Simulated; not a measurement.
# BaSrSi4: energies, forces and stress near the listed structure

A set of self-consistent runs on BaSrSi4 under moves of single atoms, further strains and shifts, to map its energy surface near the listed cell.

Computed with an electronic-structure code (DFT r2SCAN, scalar-relativistic, plane waves, PAW, unless a step's input says otherwise).

## 1. The system as given

The structure is orthorhombic, space group C222_1 (No. 20). Conventional cell: a = 9.369 Å, b = 9.476 Å, c = 6.671 Å, α = 90.00°, β = 90.00°, γ = 90.00°. Around Ba (site symmetry 2) lie 8 Si at 3.33 to 3.43 Å. Sr (site symmetry 2) is surrounded by 8 Si at 3.28 to 3.37 Å. Around Si (site symmetry 1) lie 3 Si at 2.41 to 2.43 Å and 2 Sr at 3.28 to 3.32 Å and 2 Ba at 3.33 to 3.43 Å. Si (site symmetry 1) has 3 Si at 2.43 to 2.45 Å and 2 Sr at 3.36 to 3.37 Å and 2 Ba at 3.38 to 3.40 Å as nearest neighbours.

Coordinates:

```cif
data_structure
_symmetry_space_group_name_H-M 'P 1'
_symmetry_Int_Tables_number 1
_cell_length_a 6.6626
_cell_length_b 6.6626
_cell_length_c 6.6707
_cell_angle_alpha 90.000
_cell_angle_beta 90.000
_cell_angle_gamma 90.650
_cell_volume 296.09
loop_
_atom_site_label
_atom_site_type_symbol
_atom_site_fract_x
_atom_site_fract_y
_atom_site_fract_z
_atom_site_occupancy
Ba1 Ba 0.12549 0.87451 0.75000 1
Ba2 Ba 0.87451 0.12549 0.25000 1
Sr1 Sr 0.37555 0.37555 0.00000 1
Sr2 Sr 0.62445 0.62445 0.50000 1
Si1 Si 0.42205 0.17627 0.45310 1
Si2 Si 0.57795 0.82373 0.95310 1
Si3 Si 0.08241 0.66298 0.29089 1
Si4 Si 0.91759 0.33702 0.79088 1
Si5 Si 0.82373 0.57795 0.04690 1
Si6 Si 0.66298 0.08241 0.70912 1
Si7 Si 0.17627 0.42205 0.54690 1
Si8 Si 0.33702 0.91759 0.20911 1
```

The structure comes from the Materials Project (structure only).

## 2. One atom moved

What differs from the listed cell: atom 4 (Sr) moved by 0.23 Å.

The input, input.yaml:

```yaml
crystal:
  lattice:
    - [4.68437, -4.73778, 0.0]
    - [4.68437, 4.73778, 0.0]
    - [0.0, 0.0, 6.670715]
  atoms:
    - { symbol: Ba, position: [0.125489, 0.874511, 0.75] }
    - { symbol: Ba, position: [0.874511, 0.125489, 0.25] }
    - { symbol: Sr, position: [0.375549, 0.375549, 0.0] }
    - { symbol: Sr, position: [0.624451, 0.624451, 0.5337295178] }
    - { symbol: Si, position: [0.422051, 0.176265, 0.453099] }
    - { symbol: Si, position: [0.577949, 0.823735, 0.953099] }
    - { symbol: Si, position: [0.082412, 0.662978, 0.290885] }
    - { symbol: Si, position: [0.917588, 0.337022, 0.790885] }
    - { symbol: Si, position: [0.823735, 0.577949, 0.046901] }
    - { symbol: Si, position: [0.662978, 0.082412, 0.709115] }
    - { symbol: Si, position: [0.176265, 0.422051, 0.546901] }
    - { symbol: Si, position: [0.337022, 0.917588, 0.209115] }
basis:
  ecutwfc: 500
kpoints:
  mp_grid: { grid: [6, 6, 6] }
hamiltonian:
  xc: r2scan
scf:
  occupations: { method: gaussian, width: 0.1 }
output:
  forces: true
  stress: true
  eigenvalues: true
  populations: true
```

Launch:

```bash
> dft run input.yaml --threads 2 --pin off --max-ram 3584MiB --backend cpu --events-out ev --progress --plain --runs-dir out
```

Standard output (excerpt; [...] marks lines left out):

```text
Warning: RAYON_NUM_THREADS=2 ignored (pool sized by the plan → 2); use --threads N
[...]
Pseudopotentials: kind: paw
Pseudopotential: Ba, paw, valence charge 10, recommended cutoff 500 eV (meta_gga), Ba.paw
Pseudopotential: Sr, paw, valence charge 10, recommended cutoff 500 eV (meta_gga), Sr.paw
Pseudopotential: Si, paw, valence charge 4, recommended cutoff 500 eV (meta_gga), Si.paw
Functional definition: r2SCAN
[...]
Crystal: 12 atoms, lattice volume = 296.093 Å³
Basis set: ecut = 500 eV, 7493 PW (Γ), exchange–correlation on 200×200×200 points (64 copies of the dense FFT grid, shifted against one another)
Bands: 48, of which v1, the nominal top of the filled ones, is band 36 counted from 1 (35 counted from 0)
Symmetry: 1 space group operations
Space group: P1 (ITA 1), of the structure as read, at distance tolerance 6.7e-5 Å
k-points: 112 of 216 (time reversal used)
[...]
SCF iter   1: F=—  HF=-24156.444463 eV  |F-HF|=—  |Δ(HF+E_count)|=         —  Δρ=6.03e-3  dr2=1.55e-1  dr2_τ=4.84e-2  ethr=1.77e-3  ⟨swp⟩=13.5  Hψ=34456  notcnv=0
[...]
SCF iter   8: F=-24156.726897 eV  HF=-24156.726897 eV  |F-HF|=1.01e-9  |Δ(HF+E_count)|=   1.16e-7  Δρ=1.39e-6  dr2=1.10e-8  dr2_τ=3.72e-10  ethr=1.39e-10  ⟨swp⟩=14.2  Hψ=30324  notcnv=0
[...]
SCF converged after 8 iterations
Free energy (F): -24156.726897 eV
[...]
E sigma→0 (E₀):  -24156.725353 eV
Entropy (-TS):   -0.003087 eV (-0.257 meV/atom)
Fermi energy:    8.603394 eV
[...]
--- Forces (eV/Å), atoms counted from 1 ---
  atom   1  Ba     0.04210184     0.10784407     0.02711783
  atom   2  Ba    -0.03765521    -0.03769525     0.03909510
  atom   3  Sr    -0.06596541     0.00106788     0.19546190
  atom   4  Sr     0.01249760    -0.13100383    -0.75837402
  atom   5  Si    -0.05022411    -0.02937001     0.01385795
  atom   6  Si     0.11934768     0.13951950     0.29684244
  atom   7  Si    -0.01107527     0.07565334     0.04693911
  atom   8  Si    -0.03671975    -0.13449524     0.07387818
[...]
--- Stress (GPa, compression-positive) ---
       -0.454811      -0.088883      -0.090493
       -0.088883      -0.568837       0.053067
       -0.090493       0.053067      -0.431723
  P = ⅓ Tr σ = -0.4851 GPa (-4.851 kbar)
--- Band table (eV; the first three rows and the last of 112) ---
[...]
--- Löwdin populations: 12 sites ---
  site symbol       q [e]
     0     Ba      8.2775
     1     Ba      8.2763
     2     Sr      8.3495
     3     Sr      8.3472
     4     Si      4.6310
     5     Si      4.6488
     6     Si      4.6620
     7     Si      4.6910
     8     Si      4.6238
     9     Si      4.6874
    10     Si      4.6319
    11     Si      4.6586
  spilling = 0.021040 (of n_electrons = 72.000000)
```

Wall time 91 s (2 threads of Intel Xeon 6975P-C (Granite Rapids), shared host); peak memory 2 GiB.

Per atom:

```csv
atom,Löwdin electrons
Ba1,8.28
Ba2,8.28
Sr3,8.35
Sr4,8.35
Si5,4.63
Si6,4.65
Si7,4.66
Si8,4.69
Si9,4.62
Si10,4.69
Si11,4.63
Si12,4.66
```

The Löwdin counts miss 1.52 of the 72 electrons, which the atomic orbitals do not span, so they are no charges.

## 3. A distortion of lower symmetry

The change: strain xx, yy, zz, yz, xz, xy = -3.7, +0.9, -4.0, -4.0, +0.0, +0.0 %; atoms moved by 0.06 Å root mean square, at most 0.10 Å.

The input, input.yaml:

```yaml
crystal:
  lattice:
    - [4.5123130899, -4.778288019, 0.1895112]
    - [4.5123130899, 4.778288019, -0.1895112]
    - [0.0, -0.2668286, 6.4045534715]
  atoms:
    - { symbol: Ba, position: [0.1228825353, 0.8754156333, 0.7447117975] }
    - { symbol: Ba, position: [0.8754156333, 0.1228825353, 0.2552882025] }
    - { symbol: Sr, position: [0.3788955009, 0.3788955009, 0.0] }
    - { symbol: Sr, position: [0.6245797342, 0.6245797342, 0.5] }
    - { symbol: Si, position: [0.4188568091, 0.1735186783, 0.4384530255] }
    - { symbol: Si, position: [0.5731029322, 0.8197712249, 0.9515092688] }
    - { symbol: Si, position: [0.089277153, 0.6693171067, 0.2956948861] }
    - { symbol: Si, position: [0.9226680025, 0.3317146898, 0.7895316502] }
    - { symbol: Si, position: [0.8197712249, 0.5731029322, 0.0484907312] }
    - { symbol: Si, position: [0.6693171067, 0.089277153, 0.7043051139] }
    - { symbol: Si, position: [0.1735186783, 0.4188568091, 0.5615469745] }
    - { symbol: Si, position: [0.3317146898, 0.9226680025, 0.2104683498] }
basis:
  ecutwfc: 500
kpoints:
  mp_grid: { grid: [6, 6, 6] }
hamiltonian:
  xc: r2scan
scf:
  occupations: { method: gaussian, width: 0.1 }
output:
  forces: true
  stress: true
  eigenvalues: true
```

Launch:

```bash
> dft run input.yaml --threads 2 --pin off --max-ram 3584MiB --backend cpu --events-out ev --progress --plain --runs-dir out
```

Standard output (excerpt; [...] marks lines left out):

```text
Warning: RAYON_NUM_THREADS=2 ignored (pool sized by the plan → 2); use --threads N
[...]
[... 5 set-up lines as earlier in the session ...]
[...]
Crystal: 12 atoms, lattice volume = 275.722 Å³
Basis set: ecut = 500 eV, 6997 PW (Γ), exchange–correlation on 192×192×192 points (64 copies of the dense FFT grid, shifted against one another)
Bands: 48, of which v1, the nominal top of the filled ones, is band 36 counted from 1 (35 counted from 0)
Symmetry: 2 space group operations
Space group: C2 (ITA 5), of the structure as read, at distance tolerance 6.5e-5 Å
k-points: 68 of 216 (time reversal used)
[...]
SCF converged after 8 iterations
Free energy (F): -24155.789906 eV
[...]
E sigma→0 (E₀):  -24155.787013 eV
Entropy (-TS):   -0.005787 eV (-0.482 meV/atom)
Fermi energy:    9.384901 eV
[...]
--- Forces (eV/Å), atoms counted from 1 ---
  atom   1  Ba     0.17628287     0.05979688     0.45212814
  atom   2  Ba     0.17628287    -0.05979688    -0.45212814
  atom   3  Sr    -0.24432935     0.00000000    -0.00000000
  atom   4  Sr    -0.02907365    -0.00000000     0.00000000
  atom   5  Si     1.07472900     0.45351649     1.47119106
  atom   6  Si     0.52543158    -0.30882277    -0.22510189
  atom   7  Si    -1.12243693    -0.05543426    -0.02660131
  atom   8  Si    -0.51730415     0.46035514     0.76107269
[...]
--- Stress (GPa, compression-positive) ---
        7.959202       0.000000       0.000000
        0.000000       1.071457       4.842272
        0.000000       4.842272       6.767018
  P = ⅓ Tr σ = 5.2659 GPa (52.659 kbar)
--- Band table (eV; the first three rows and the last of 68) ---
[...]
```

It took 45 s on 2 threads of Intel Xeon 6975P-C (Granite Rapids), shared host; peak memory 1.4 GiB.

## 4. A run with other settings

input.yaml, as its differences from that of step 3:

```diff
@@ -26,5 +26,7 @@
   occupations: { method: gaussian, width: 0.1 }
+  conv_thr: 0.3
+  max_iter: 60
 output:
   forces: true
+  eigenvalues: true
   stress: true
-  eigenvalues: true
```

Launch:

```bash
> dft run input.yaml --threads 2 --pin off --max-ram 3584MiB --backend cpu --events-out ev --progress --plain --runs-dir out
```

Standard output:

```text
Error: YAML parse error: error: line 27 column 3: unknown field `conv_thr`, expected one of max_iter, algorithm, n_extra_bands, self_checks, convergence, lower_state_search, omitted_lower_state_checks, lower_solution_reach, mixing, occupations, eigensolver, initial_density, exx
  --> <input>:27:3
   |
25 | scf:
26 |   occupations: { method: gaussian, width: 0.1 }
27 |   conv_thr: 0.3
   |   ^ unknown field `conv_thr`, expected one of max_iter, algorithm, n_extra_bands, self_checks, convergence, lower_state_search, omitted_lower_state_checks, lower_solution_reach, mixing, occupations, eigensolver, initial_density, exx
28 |   max_iter: 60
29 | output:
   |
```

It took 0.02 s on 2 threads of Intel Xeon 6975P-C (Granite Rapids), shared host; peak memory 0.028 GiB.

## 5. Why it ended so

The program refused the input before any cycle. It says: «line 27 column 3: unknown field `conv_thr`, expected one of max_iter, algorithm, n_extra_bands, self_checks, convergence, ...»

In the input, scf.conv_thr is 0.3; scf.max_iter is 60. A setting was typed under another program's name, or in the wrong section.


## 6. One atom moved

The change: atom 1 (Ba) moved by 0.09 Å.

The input, input.yaml:

```yaml
crystal:
  lattice:
    - [4.68437, -4.73778, 0.0]
    - [4.68437, 4.73778, 0.0]
    - [0.0, 0.0, 6.670715]
  atoms:
    - { symbol: Ba, position: [0.1159908806, 0.8840091194, 0.75] }
    - { symbol: Ba, position: [0.874511, 0.125489, 0.25] }
    - { symbol: Sr, position: [0.375549, 0.375549, 0.0] }
    - { symbol: Sr, position: [0.624451, 0.624451, 0.5] }
    - { symbol: Si, position: [0.422051, 0.176265, 0.453099] }
    - { symbol: Si, position: [0.577949, 0.823735, 0.953099] }
    - { symbol: Si, position: [0.082412, 0.662978, 0.290885] }
    - { symbol: Si, position: [0.917588, 0.337022, 0.790885] }
    - { symbol: Si, position: [0.823735, 0.577949, 0.046901] }
    - { symbol: Si, position: [0.662978, 0.082412, 0.709115] }
    - { symbol: Si, position: [0.176265, 0.422051, 0.546901] }
    - { symbol: Si, position: [0.337022, 0.917588, 0.209115] }
basis:
  ecutwfc: 500
kpoints:
  mp_grid: { grid: [6, 6, 6] }
hamiltonian:
  xc: r2scan
scf:
  occupations: { method: gaussian, width: 0.1 }
output:
  forces: true
  stress: true
  eigenvalues: true
```

Launch:

```bash
> dft run input.yaml --threads 2 --pin off --max-ram 3584MiB --backend cpu --events-out ev --progress --plain --runs-dir out
```

Standard output (excerpt; [...] marks lines left out):

```text
Warning: RAYON_NUM_THREADS=2 ignored (pool sized by the plan → 2); use --threads N
[...]
[... 5 set-up lines as earlier in the session ...]
[...]
Crystal: 12 atoms, lattice volume = 296.093 Å³
Basis set: ecut = 500 eV, 7493 PW (Γ), exchange–correlation on 200×200×200 points (64 copies of the dense FFT grid, shifted against one another)
Bands: 48, of which v1, the nominal top of the filled ones, is band 36 counted from 1 (35 counted from 0)
[... 1 set-up line as earlier in the session ...]
Space group: C2 (ITA 5), of the structure as read, at distance tolerance 6.7e-5 Å
k-points: 68 of 216 (time reversal used)
[...]
SCF converged after 8 iterations
Free energy (F): -24156.797454 eV
[...]
E sigma→0 (E₀):  -24156.795909 eV
Entropy (-TS):   -0.003090 eV (-0.258 meV/atom)
Fermi energy:    8.612188 eV
[...]
--- Forces (eV/Å), atoms counted from 1 ---
  atom   1  Ba     0.00000000    -0.36418334     0.00000000
  atom   2  Ba     0.00000000    -0.03711653     0.00000000
  atom   3  Sr    -0.00838461     0.04903767    -0.01281145
  atom   4  Sr     0.00838461     0.04903767     0.01281145
  atom   5  Si    -0.06755042    -0.01613105     0.04081155
  atom   6  Si     0.02762276     0.07029502    -0.00230110
  atom   7  Si     0.04642100     0.02970823     0.05563496
  atom   8  Si     0.01200074     0.06774005     0.03723354
[...]
--- Stress (GPa, compression-positive) ---
       -0.444159       0.000000       0.006169
        0.000000      -0.702952       0.000000
        0.006169       0.000000      -0.688390
  P = ⅓ Tr σ = -0.6118 GPa (-6.118 kbar)
--- Band table (eV; the first three rows and the last of 68) ---
[...]
```

It took 49 s on 2 threads of Intel Xeon 6975P-C (Granite Rapids), shared host; peak memory 1.5 GiB.

Sizes of the forces (eV/Å): Ba1 0.36, Ba2 0.04, Sr3 0.05, Sr4 0.05, Si5 0.08, Si6 0.08, Si7 0.08, Si8 0.08, Si9 0.08, Si10 0.08, Si11 0.08, Si12 0.08.

## 7. A distortion of lower symmetry

What differs from the listed cell: strain xx, yy, zz, yz, xz, xy = +1.3, -3.6, -5.9, +0.0, +0.0, +2.0 %; atoms moved by 0.06 Å root mean square, at most 0.09 Å.

The input, input.yaml:

```yaml
crystal:
  lattice:
    - [4.6497739951, -4.4738518803, 0.0]
    - [4.8371058163, 4.6590718701, 0.0]
    - [0.0, 0.0, 6.2796109796]
  atoms:
    - { symbol: Ba, position: [0.1363946512, 0.8719043356, 0.751427611] }
    - { symbol: Ba, position: [0.8636053488, 0.1280956644, 0.251427611] }
    - { symbol: Sr, position: [0.3811915092, 0.3813017169, 0.0003929703] }
    - { symbol: Sr, position: [0.6188084908, 0.6186982831, 0.5003929703] }
    - { symbol: Si, position: [0.418073328, 0.170188023, 0.4580135789] }
    - { symbol: Si, position: [0.581926672, 0.829811977, 0.9580135789] }
    - { symbol: Si, position: [0.0753144569, 0.6649331247, 0.2801524926] }
    - { symbol: Si, position: [0.9246855431, 0.3350668753, 0.7801524926] }
    - { symbol: Si, position: [0.8195133885, 0.5775033578, 0.0506210312] }
    - { symbol: Si, position: [0.6622650478, 0.0862768146, 0.709392316] }
    - { symbol: Si, position: [0.1804866115, 0.4224966422, 0.5506210312] }
    - { symbol: Si, position: [0.3377349522, 0.9137231854, 0.209392316] }
basis:
  ecutwfc: 500
kpoints:
  mp_grid: { grid: [6, 6, 6] }
hamiltonian:
  xc: r2scan
scf:
  occupations: { method: gaussian, width: 0.1 }
output:
  forces: true
  stress: true
  eigenvalues: true
  populations: true
```

Launch:

```bash
> dft run input.yaml --threads 2 --pin off --max-ram 3584MiB --backend cpu --events-out ev --progress --plain --runs-dir out
```

Standard output (excerpt; [...] marks lines left out):

```text
Warning: RAYON_NUM_THREADS=2 ignored (pool sized by the plan → 2); use --threads N
[...]
[... 5 set-up lines as earlier in the session ...]
[...]
Crystal: 12 atoms, lattice volume = 271.933 Å³
Basis set: ecut = 500 eV, 6933 PW (Γ), exchange–correlation on 192×200×192 points (64 copies of the dense FFT grid, shifted against one another)
Bands: 48, of which v1, the nominal top of the filled ones, is band 36 counted from 1 (35 counted from 0)
[... 1 set-up line as earlier in the session ...]
Space group: P21 (ITA 4), of the structure as read, at distance tolerance 6.5e-5 Å
k-points: 80 of 216 (time reversal used)
[...]
  atom   3  Sr    -0.34682606     0.01293813     0.13232181
  atom   4  Sr     0.34682606    -0.01293813     0.13232181
  atom   5  Si    -0.20887990     0.26832640    -0.53960428
  atom   6  Si     0.20887990    -0.26832640    -0.53960428
  atom   7  Si     0.67148037    -0.35966612     0.76372116
  atom   8  Si    -0.67148037     0.35966612     0.76372116
[...]
--- Stress (GPa, compression-positive) ---
        2.299725      -2.082965      -0.000000
       -2.082965       7.662665       0.000000
       -0.000000       0.000000       7.799779
  P = ⅓ Tr σ = 5.9207 GPa (59.207 kbar)
--- Band table (eV; the first three rows and the last of 80) ---
[...]
--- Löwdin populations: 12 sites ---
  site symbol       q [e]
     0     Ba      8.2511
     1     Ba      8.2511
     2     Sr      8.3319
     3     Sr      8.3319
     4     Si      4.6222
     5     Si      4.6222
     6     Si      4.6928
     7     Si      4.6928
     8     Si      4.6071
     9     Si      4.6894
    10     Si      4.6071
    11     Si      4.6894
  spilling = 0.022378 (of n_electrons = 72.000000)
```

It took 55 s on 2 threads of Intel Xeon 6975P-C (Granite Rapids), shared host; peak memory 1.5 GiB.

Site by site:

```csv
atom,Löwdin electrons
Ba1,8.25
Ba2,8.25
Sr3,8.33
Sr4,8.33
Si5,4.62
Si6,4.62
Si7,4.69
Si8,4.69
Si9,4.61
Si10,4.69
Si11,4.61
Si12,4.69
```

The Löwdin counts miss 1.61 of the 72 electrons, which the atomic orbitals do not span, so they are no charges.

## 8. Changing settings: lower_state_search off, accuracy high, ecutwfc left out

input.yaml, as its differences from that of step 7:

```diff
@@ -18,4 +18,2 @@
     - { symbol: Si, position: [0.3377349522, 0.9137231854, 0.209392316] }
-basis:
-  ecutwfc: 500
 kpoints:
@@ -26,6 +24,7 @@
   occupations: { method: gaussian, width: 0.1 }
+  lower_state_search: "off"
 output:
   forces: true
+  eigenvalues: true
   stress: true
-  eigenvalues: true
-  populations: true
+accuracy: high
```

Launch:

```bash
> dft run input.yaml --threads 2 --pin off --max-ram 3584MiB --backend cpu --events-out ev --progress --plain --runs-dir out
```

Standard output (excerpt; [...] marks lines left out):

```text
Warning: RAYON_NUM_THREADS=2 ignored (pool sized by the plan → 2); use --threads N
[...]
[... 5 set-up lines as earlier in the session ...]
[...]
Crystal: 12 atoms, lattice volume = 271.933 Å³
Basis set: ecut = 500 eV, 6933 PW (Γ), exchange–correlation on 270×300×270 points (125 copies of the dense FFT grid, shifted against one another)
Bands: 48, of which v1, the nominal top of the filled ones, is band 36 counted from 1 (35 counted from 0)
[... 2 set-up lines as earlier in the session ...]
k-points: 80 of 216 (time reversal used)
[...]
SCF converged after 10 iterations
Free energy (F): -24156.031248 eV
[...]
E sigma→0 (E₀):  -24156.028147 eV
Entropy (-TS):   -0.006201 eV (-0.517 meV/atom)
Fermi energy:    9.544967 eV
[...]
--- Forces (eV/Å), atoms counted from 1 ---
  atom   1  Ba    -0.34891349     0.55664393    -0.20086982
  atom   2  Ba     0.34891349    -0.55664393    -0.20086982
  atom   3  Sr    -0.34683232     0.01293903     0.13232313
  atom   4  Sr     0.34683232    -0.01293903     0.13232313
  atom   5  Si    -0.20888329     0.26832371    -0.53959940
  atom   6  Si     0.20888329    -0.26832371    -0.53959940
  atom   7  Si     0.67147489    -0.35967477     0.76371710
  atom   8  Si    -0.67147489     0.35967477     0.76371710
[...]
--- Stress (GPa, compression-positive) ---
        2.299733      -2.082959      -0.000000
       -2.082959       7.662675       0.000000
       -0.000000       0.000000       7.799793
  P = ⅓ Tr σ = 5.9207 GPa (59.207 kbar)
--- Band table (eV; the first three rows and the last of 80) ---
[...]
```

Run time: 71 s. Hardware: 2 threads of Intel Xeon 6975P-C (Granite Rapids), shared host; peak memory 2.3 GiB.

```csv
run,ending,energy change,pressure (GPa),gap (eV),force (eV/Å),cycles,time
step 7,converged,0,5.9,0.00,1.08,8,55 s
variant,converged,0.0 meV/atom,5.9,0.00,1.08,10,71 s
```

Changing the search for lower states and accuracy level hardly moves the energy: 0.0 meV/atom.

## 9. Results

```
step                            case  energy (meV/atom)  pressure (GPa)  largest force (eV/Å)  gap on the mesh (eV)
            listed cell, run earlier                  0            -0.6                  0.08                  0.02
   2                  one atom moved               +7.0            -0.5                  0.77                  0.03
   3  a distortion of lower symmetry              +85.2             5.3                  1.88                  0.00
   6                  one atom moved               +1.1            -0.6                  0.36                  0.02
   7  a distortion of lower symmetry              +65.1             5.9                  1.08                  0.00
```

Energies are counted from the listed cell, with the smearing taken to zero. A gap of 0.00 means none on the mesh at this level.

**Reading.** At the listed geometry the pressure is -0.6 GPa and the largest force 0.08 eV/Å: not this functional's equilibrium. The lowest comparable point ties with the listed cell within 3 meV/atom. The costliest is step 3, at 85 meV/atom. Among the distorted cells of the listed formula and level the largest force, 1.88 eV/Å, comes in step 3, shared by 2 atoms. Among the distorted cells of the listed formula and level the gap runs from none (metal) to 0.03 eV.
